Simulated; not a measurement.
# ScZn: stress in a strained cell

ScZn is deformed so: zz strain of -1 %. What stress and forces result, by LAPW, PAW and all-electron datasets made for the crystal?

Method: DFT PBEsol, scalar-relativistic.

## Step 1: Starting point

It takes space group Pm-3m (No. 221, cubic). Conventional cell: a = 3.350 Å, b = 3.350 Å, c = 3.350 Å, α = 90.00°, β = 90.00°, γ = 90.00°. Sc (site symmetry m-3m) is surrounded by 8 Zn at 2.90 Å. Zn (site symmetry m-3m) is surrounded by 8 Sc at 2.90 Å.

As a file:

```xyz
2
Lattice="3.3500 0.0000 0.0000 0.0000 3.3500 0.0000 0.0000 0.0000 3.3500" Properties=species:S:1:pos:R:3 pbc="T T T"
Sc    0.0000    0.0000    0.0000
Zn    1.6750    1.6750    1.6750
```

Atoms are numbered in the order of the input: Sc1, Zn2.

## Step 2: After the deformation

Space group Pm-3m before, P4/mmm after.

## Step 3: LAPW, all electrons

input.yaml reads:

```yaml
crystal:
  lattice:
    - [3.35, 0.0, 0.0]
    - [0.0, 3.35, 0.0]
    - [0.0, 0.0, 3.3165]
  atoms:
    - { symbol: Sc, position: [0.0, 0.0, 0.0] }
    - { symbol: Zn, position: [0.5, 0.5, 0.5] }
kpoints:
  mp_grid: { grid: [10, 10, 10] }
  band_path:
    path:
      - [0.0, 0.0, 0.0]
      - [0.0, 0.5, 0.0]
      - [0.5, 0.5, 0.0]
      - [0.0, 0.0, 0.0]
      - [0.0, 0.0, 0.5]
      - [0.0, 0.5, 0.5]
      - [0.5, 0.5, 0.5]
      - [0.0, 0.0, 0.5]
      - [0.0, 0.5, 0.0]
    npoints: 5
scf:
  occupations: { method: fermi_dirac, width: 0.03 }
hamiltonian:
  xc: pbesol
  pseudopotentials: { kind: all_electron, lapw: { basis_error: 0.0005 } }
output:
  forces: true
  stress: true
  eigenvalues: true
```

Started as:

```
> dft run input.yaml --threads 1 --pin off --max-ram 3072MiB --backend cpu --events-out ev --progress --plain --runs-dir out
```

The program printed, shortened:

```text
LAPW: plane waves up to 7.811 Å⁻¹, error target 5.0e-4 eV per atom; small_component_spin mean_spin; Sc in spheres of 1.439 Å, 11 of its electrons in bands, Dirac shells []; Zn in spheres of 1.453 Å, 20 of its electrons in bands, Dirac shells []
[...]
Pseudopotentials: kind: all_electron
Pseudopotential: Sc, LAPW, valence charge 11, Koelling and Harmon's equation, gaussian nucleus
Pseudopotential: Zn, LAPW, valence charge 20, Koelling and Harmon's equation, gaussian nucleus
Functional definition: PBEsol
[...]
Crystal: 2 atoms, lattice volume = 37.219 Å³
Basis set: ecut = 232.45590231180827 eV, 305 PW (Γ), exchange–correlation at level 2
Bands: 20, of which v1, the nominal top of the filled ones, is band 16 counted from 1 (15 counted from 0)
Symmetry: 16 space group operations
Space group: P4/mmm (ITA 123), of the structure as read, at distance tolerance 3.3e-5 Å
k-points: 126 of 1000
[...]
SCF iter   1: F=—  HF=-69607.166131 eV  |F-HF|=—  |Δ(HF+E_count)|=         —  Δρ=1.56e-2  dr2=6.23e-2  ethr=2.00e-4  ⟨swp⟩=2.9  Hψ=17346  notcnv=0
[...]
SCF iter   7: F=-69606.803122 eV  HF=-69606.803122 eV  |F-HF|=1.70e-9  |Δ(HF+E_count)|=   1.62e-5  Δρ=7.86e-6  dr2=1.60e-8  ethr=2.01e-8  ⟨swp⟩=2.8  Hψ=7559  notcnv=0
[...]
NSCF: frozen V_eff on 41 k-points
SCF converged after 7 iterations
Free energy (F): -69606.803122 eV
[...]
E sigma→0 (E₀):  -69606.800130 eV
Entropy (-TS):   -0.005984 eV (-2.992 meV/atom)
Fermi energy:    11.889217 eV
[...]
--- Forces (eV/Å), atoms counted from 1 ---
  atom   1  Sc    -0.00000000     0.00000000     0.00000000
  atom   2  Zn     0.00000000     0.00000000     0.00000000
[...]
--- Stress (GPa, compression-positive) ---
       -2.788087       0.000000       0.000000
        0.000000      -2.788087       0.000000
        0.000000       0.000000      -2.218292
  P = ⅓ Tr σ = -2.5982 GPa (-25.982 kbar)
--- Band table (eV; the first three rows and the last of 126) ---
  k-point 0: bands = ["-113.7153", "-68.0236", "-68.0236", "-68.0228", "-37.5658", "-16.1996", "-16.1996", "-16.1923", "4.2277", "4.7804", "4.7826", "5.0790", "5.0867", "5.0867", "11.9621", "11.9696", "14.7994", "14.8321", "14.8321", "17.2169"]
[...]
```

Wall time 26 s (1 thread of Arm Neoverse V1, shared host); peak memory 0.49 GiB.

Read from it: pressure -2.60 GPa; no gap.

## Step 4: PAW on the default files

input.yaml reads:

```yaml
crystal:
  lattice:
    - [3.35, 0.0, 0.0]
    - [0.0, 3.35, 0.0]
    - [0.0, 0.0, 3.3165]
  atoms:
    - { symbol: Sc, position: [0.0, 0.0, 0.0] }
    - { symbol: Zn, position: [0.5, 0.5, 0.5] }
kpoints:
  mp_grid: { grid: [10, 10, 10] }
scf:
  occupations: { method: fermi_dirac, width: 0.03 }
hamiltonian:
  xc: pbesol
  pseudopotentials: { kind: paw }
output:
  forces: true
  stress: true
  eigenvalues: true
  efg: { contact_densities: true }
  write_density: true
  write_potential: true
  elf: true
  volumetric_format: npy
```

Started as:

```
> dft run input.yaml --threads 1 --pin off --max-ram 3072MiB --backend cpu --events-out ev --progress --plain --runs-dir out
```

The program printed:

```text
Engine: dft
Pseudopotentials: kind: paw
Pseudopotential: Sc, paw, valence charge 11, recommended cutoff 420 eV (normal)
Pseudopotential: Zn, paw, valence charge 12, recommended cutoff 420 eV (normal)
[... 1 set-up line as earlier in the session ...]
  exchange = pbesol_x
  correlation = pbesol_c
Crystal: 2 atoms, lattice volume = 37.219 Å³
Basis set: ecut = 420 eV, 739 PW (Γ), exchange–correlation on 48×48×48 points (8 copies of the dense FFT grid, shifted against one another)
Bands: 16, of which v1, the nominal top of the filled ones, is band 12 counted from 1 (11 counted from 0)
[... 2 set-up lines as earlier in the session ...]
k-points: 126 of 1000
Non-local potential: Sc, projectors of the file, l = 0: 3, l = 1: 2, l = 2: 3, l = 3: 1
Non-local potential: Zn, projectors of the file, l = 0: 2, l = 1: 2, l = 2: 3, l = 3: 1
PAW form: soft (Blöchl's): semilocal exchange-correlation on the pseudo side does not see the compensation charge
PAW frozen core: Sc, regenerated for the run's functional, and the local potential with it (the file was generated under x = pbe(κ = 0.804, μ = 0.2195149727645171), c = pbe(β = 0.06672455060314922))
PAW frozen core: Zn, regenerated for the run's functional, and the local potential with it (the file was generated under x = pbe(κ = 0.804, μ = 0.2195149727645171), c = pbe(β = 0.06672455060314922))
PAW one-centre angular grid: Sc, 590 points (default); XC on 64 Gauss nodes
PAW one-centre angular grid: Zn, 590 points (default); XC on 64 Gauss nodes
Initial density: superposition of atomic densities (neutral atoms: chi_scale 0, normalization atom), corrected by the library's trained network
Initial wavefunctions: pseudopotential atomic-orbital guess
Functional: x = pbesol(κ = 0.804, μ = 0.12345679012345678), c = pbesol(β = 0.046)
SCF iter   1: F=—  HF=-5393.043328 eV  |F-HF|=—  |Δ(HF+E_count)|=         —  Δρ=5.69e-3  dr2=1.46e-2  ethr=1.77e-3  ⟨swp⟩=5.4  Hψ=9434  notcnv=0
preconditioner: auto → none  [metal: Δε(μ)=0.015 eV  Ē_g=7.727 eV  σ=0.030 eV  W_gap=0.12  n_scr=6 (ndim 8)  ℏωp=23.6 eV  f_vac=0.000  D(μ)=1.66/eV (n_scr^D=18)  sad-step TF]
SCF iter   2: F=—  HF=-5393.038715 eV  |F-HF|=—  |Δ(HF+E_count)|=   4.61e-3  Δρ=2.19e-3  dr2=2.23e-3  ethr=6.37e-5  ⟨swp⟩=2.1  Hψ=3720  notcnv=0
SCF iter   3: F=—  HF=-5393.038224 eV  |F-HF|=—  |Δ(HF+E_count)|=   4.91e-4  Δρ=1.13e-3  dr2=4.15e-4  ethr=9.72e-6  ⟨swp⟩=2.0  Hψ=3732  notcnv=0
SCF iter   4: F=—  HF=-5393.038137 eV  |F-HF|=—  |Δ(HF+E_count)|=   8.75e-5  Δρ=6.13e-4  dr2=8.29e-5  ethr=1.80e-6  ⟨swp⟩=2.0  Hψ=3172  notcnv=0
SCF iter   5: F=—  HF=-5393.038079 eV  |F-HF|=—  |Δ(HF+E_count)|=   5.77e-5  Δρ=2.62e-4  dr2=1.70e-5  ethr=3.60e-7  ⟨swp⟩=2.0  Hψ=2647  notcnv=0
SCF iter   6: F=—  HF=-5393.038075 eV  |F-HF|=—  |Δ(HF+E_count)|=   4.23e-6  Δρ=6.06e-5  dr2=7.63e-7  ethr=7.40e-8  ⟨swp⟩=2.0  Hψ=2844  notcnv=0
SCF iter   7: F=-5393.038075 eV  HF=-5393.038075 eV  |F-HF|=8.78e-9  |Δ(HF+E_count)|=   1.82e-7  Δρ=7.31e-6  dr2=8.80e-9  ethr=4.35e-10  ⟨swp⟩=5.6  Hψ=11494  notcnv=0
the search or the solves at the SCF's close seem to have found levels that the self-consistency loop had missed (the run counts 1). By its estimate they hold under 1e-12 electrons; where the run keeps them, the occupations were computed again with them
SCF 1 converged in 7 iterations: F = -5393.038075 eV  dr2 = 8.80e-9
SCF converged after 7 iterations
Free energy (F): -5393.038075 eV
Harris-Foulkes:  -5393.038075 eV  (|F-HF|=8.78e-9)
Internal energy: -5393.032105 eV  (E = F + TS)
E sigma→0 (E₀):  -5393.035090 eV
Entropy (-TS):   -0.005970 eV (-2.985 meV/atom)
Fermi energy:    10.527413 eV
--- Per-component energies (eV) ---
  E_band       = -107.657764
  E_kinetic    = 392.235474
  E_local      = -2379.129992  (includes V_loc(G=0)·N_el)
  E_nonlocal   = 692.433456
  E_hartree    = 935.898592
  E_xc         = -240.506935
  E_vxc        = -182.894217  (∫ρ·V_xc dr)
  E_paw        = -2716.984392  (= ΣΔE_a)
  E_vpaw       = -502.095141  (= ΣTr[D̂ρ^β])
  E_aug_tail   = -0.000328  (compensation charges beyond the density's cutoff)
  E_ewald      = -2077.904359
  E_core_change = 0.926380  (= ΣΔE_core)
  E_smearing   = -0.005970  (= −TS)
  E_closure    = 0.000000  (closes the sum)
  Σ components = -5393.038075   (vs F -5393.038075, Δ=0.00e0)
--- Forces (eV/Å), atoms counted from 1 ---
  atom   1  Sc    -0.00000000     0.00000000     0.00000000
  atom   2  Zn     0.00000000     0.00000000     0.00000000
  max |Σ_I F_I| component: 3.94e-29 eV/Å
--- Stress (GPa, compression-positive) ---
       -2.787504       0.000000       0.000000
        0.000000      -2.787504       0.000000
        0.000000       0.000000      -2.216858
  P = ⅓ Tr σ = -2.5973 GPa (-25.973 kbar)
--- PAW observables at the nuclei: V_zz in 10²¹ V/m², potentials from the cell's mean, atoms counted from 1 ---
  atom   1  Sc V_zz =    +0.001596   η = 0.0000   by run symmetry: allowed
            electrostatic potential = -2370.326046 V   contact ρ = 48428.444467 e/Å³
  atom   2  Zn V_zz =    +0.020141   η = 0.0000   by run symmetry: allowed
            electrostatic potential = -3944.914310 V   contact ρ = 166290.469839 e/Å³
--- Band table (eV; the first three rows and the last of 126) ---
  k-point 0: bands = ["-38.9252", "-17.5612", "-17.5612", "-17.5538", "2.8668", "3.4027", "3.4050", "3.6996", "3.7073", "3.7073", "10.6005", "10.6080", "13.4389", "13.4716", "13.4716", "15.8552"]
  k-point 1: bands = ["-38.9235", "-17.5731", "-17.5596", "-17.5596", "3.0178", "3.4139", "3.4286", "3.7002", "3.7002", "3.7026", "10.5515", "10.6332", "13.1708", "13.1708", "13.4414", "15.4322"]
  k-point 2: bands = ["-38.9192", "-17.6233", "-17.5553", "-17.5553", "3.3784", "3.4374", "3.5826", "3.6815", "3.6815", "3.7102", "10.2095", "10.7020", "12.6178", "12.6178", "13.4481", "14.4544"]
  k-point 125: bands = ["-38.8783", "-17.7044", "-17.6928", "-17.6928", "3.4960", "3.4960", "3.5003", "3.8843", "3.8920", "8.8228", "8.8228", "8.8399", "11.3063", "14.2294", "14.2701", "15.5313"]
```

Run time: 7.6 s. Hardware: 1 thread of Arm Neoverse V1, shared host; peak memory 0.41 GiB.

This run gives: pressure -2.60 GPa; no gap; Vzz Sc1 0 (by symmetry or below 0.004), Zn2 0.02 (η = 0.00) (10²¹ V/m²).

Density in a lattice plane of the grid's cell (edges 3.35 and 3.32 Å, at 0.000 of the third edge), which holds Sc.

Ten even steps from '0' (0.10 e/Å³) to '9' (7.40 e/Å³):
```
998642100000000000124689
886531000000000000013568
654321000000000000012345
322100000000000000000122
110000000000000000000001
000000000000000000000000
000000000000000000000000
000000000000000000000000
000000000000000000000000
000000000000000000000000
000000000000000000000000
000000000000000000000000
000000000000000000000000
000000000000000000000000
110000000000000000000001
322100000000000000000122
654321000000000000012345
886531000000000000013568
998642100000000000124689
999742100000000000124799
```
Columns run along the first of these edges and rows up along the second, over one cell in 24 and 20 even steps from the bottom left corner. Atoms in the plane (fractional): Sc at (0.00, 0.00).

ELF in the same plane.

Ten even steps from ' ' (0.00) to '@' (0.74):
```
..--**%%@@%%**::......::::::......::**%%@@%%**--
++##%%@@@@##++........::--::........++##@@@@%%##
@@@@@@@@%%++--......::------::......--++%%@@@@@@
@@@@%%##++--......::--======--::......--++##%%@@
****++==::......::--==++++++==--::......::==++**
::::..........::--==++******++==--::..........::
      ....::::==++**************++==::::....    
........::--==++******************++==--::......
..::::::--==++**********************++==--::::::
::::::--==++++**********************++++==--::::
..::::::--==++**********************++==--::::::
........::--==++******************++==--::......
      ....::::==++**************++==::::....    
::::..........::--==++******++==--::..........::
****++==::......::--==++++++==--::......::==++**
@@@@%%##++--......::--======--::......--++##%%@@
@@@@@@@@%%++--......::------::......--++%%@@@@@@
++##%%@@@@##++........::--::........++##@@@@%%##
..--**%%@@%%**::......::::::......::**%%@@%%**--
  ..==%%@@@@**::..  ..::::::..  ..::**@@@@%%==..
```
Columns run along the first of these edges and rows up along the second, over one cell in 24 and 20 even steps from the bottom left corner. Atoms in the plane (fractional): Sc at (0.00, 0.00).

Both are smooth fields of the valence electrons: close to the nuclei they are not physical.

The highest ELF values outside the cores: 0.51 between the atoms, 1.7 Å from Zn.

## Step 5: All-electron PAW on datasets made for the crystal

Changes to input.yaml since step 4:

```diff
@@ -14,3 +14,3 @@
   xc: pbesol
-  pseudopotentials: { kind: paw }
+  pseudopotentials: { kind: all_electron, datasets: crystal }
 output:
@@ -20,5 +20 @@
   efg: { contact_densities: true }
-  write_density: true
-  write_potential: true
-  elf: true
-  volumetric_format: npy
```

Started as:

```
> dft run input.yaml --threads 1 --pin off --max-ram 3072MiB --backend cpu --events-out ev --progress --plain --runs-dir out
```

The program printed, shortened:

```text
[...]
band count auto-derived: 17 (N_el = 23.0; filled up to band 12; 16 by the electrons, moments and atoms)
[...]
[... 1 set-up line as earlier in the session ...]
Pseudopotential: Sc, paw, valence charge 11, recommended cutoff 240 eV (normal), Koelling and Harmon's equation, gaussian nucleus
Pseudopotential: Zn, paw, valence charge 12, recommended cutoff 240 eV (normal), Koelling and Harmon's equation, gaussian nucleus
[... 1 set-up line as earlier in the session ...]
[...]
Crystal: 2 atoms, lattice volume = 37.219 Å³
Basis set: ecut = 240 eV, 305 PW (Γ), exchange–correlation on 36×36×36 points (8 copies of the dense FFT grid, shifted against one another)
Bands: 17, of which v1, the nominal top of the filled ones, is band 12 counted from 1 (11 counted from 0)
[... 2 set-up lines as earlier in the session ...]
k-points: 126 of 1000
[...]
--- Forces (eV/Å), atoms counted from 1 ---
  atom   1  Sc     0.00000000     0.00000000     0.00000000
  atom   2  Zn     0.00000000     0.00000000     0.00000000
[...]
--- Stress (GPa, compression-positive) ---
       -2.787252       0.000000       0.000000
        0.000000      -2.787252       0.000000
        0.000000       0.000000      -2.217416
  P = ⅓ Tr σ = -2.5973 GPa (-25.973 kbar)
--- PAW observables at the nuclei: V_zz in 10²¹ V/m², potentials from the cell's mean, atoms counted from 1 ---
  atom   1  Sc V_zz =    -0.008819   η = 0.0000   by run symmetry: allowed
            electrostatic potential = -2368.913606 V   contact ρ = 48473.802078 e/Å³
  atom   2  Zn V_zz =    +0.021370   η = 0.0000   by run symmetry: allowed
            electrostatic potential = -3943.431737 V   contact ρ = 166360.416460 e/Å³
--- Band table (eV; the first three rows and the last of 126) ---
  k-point 0: bands = ["-37.5657", "-16.1996", "-16.1996", "-16.1922", "4.2278", "4.7807", "4.7829", "5.0796", "5.0872", "5.0872", "11.9622", "11.9696", "14.7995", "14.8322", "14.8322"]
[...]
```

Run time: 16 s. Hardware: 1 thread of Arm Neoverse V1, shared host; peak memory 0.51 GiB.

Read from it: pressure -2.60 GPa; no gap; Vzz Sc1 -0.01 (η = 0.00), Zn2 0.02 (η = 0.00) (10²¹ V/m²).

## Step 6: Side by side

Stress (GPa, compression positive):

```
          method     xx     yy     zz    yz    xz    xy
            LAPW  -2.79  -2.79  -2.22  0.00  0.00  0.00
             PAW  -2.79  -2.79  -2.22  0.00  0.00  0.00
crystal datasets  -2.79  -2.79  -2.22  0.00  0.00  0.00
```

| method | pressure (GPa) | Vzz Sc1 (10²¹ V/m²) | Vzz Zn2 (10²¹ V/m²) | SCF cycles, all passes |
| --- | --- | --- | --- | --- |
| LAPW | -2.60 | – | – | 7 |
| PAW | -2.60 | 0.00 | 0.02 | 7 |
| crystal datasets | -2.60 | -0.01 | 0.02 | 9 |

## Step 7: Outcome

```
                                 quantity                                              value
                                 pressure  LAPW -2.60, PAW -2.60, crystal datasets -2.60 GPa
largest shear or deviatoric stress (LAPW)                                           0.38 GPa
```

What this shows: The largest part of the stress beyond the pressure is 0.38 GPa in size, in the zz component; the atoms are carried along and not relaxed. No run of the undeformed cell stands beside it, so the pressure holds what the given cell had before the change. PAW: stress within 0.01 GPa of LAPW. Crystal datasets: stress within 0.01 GPa of LAPW.
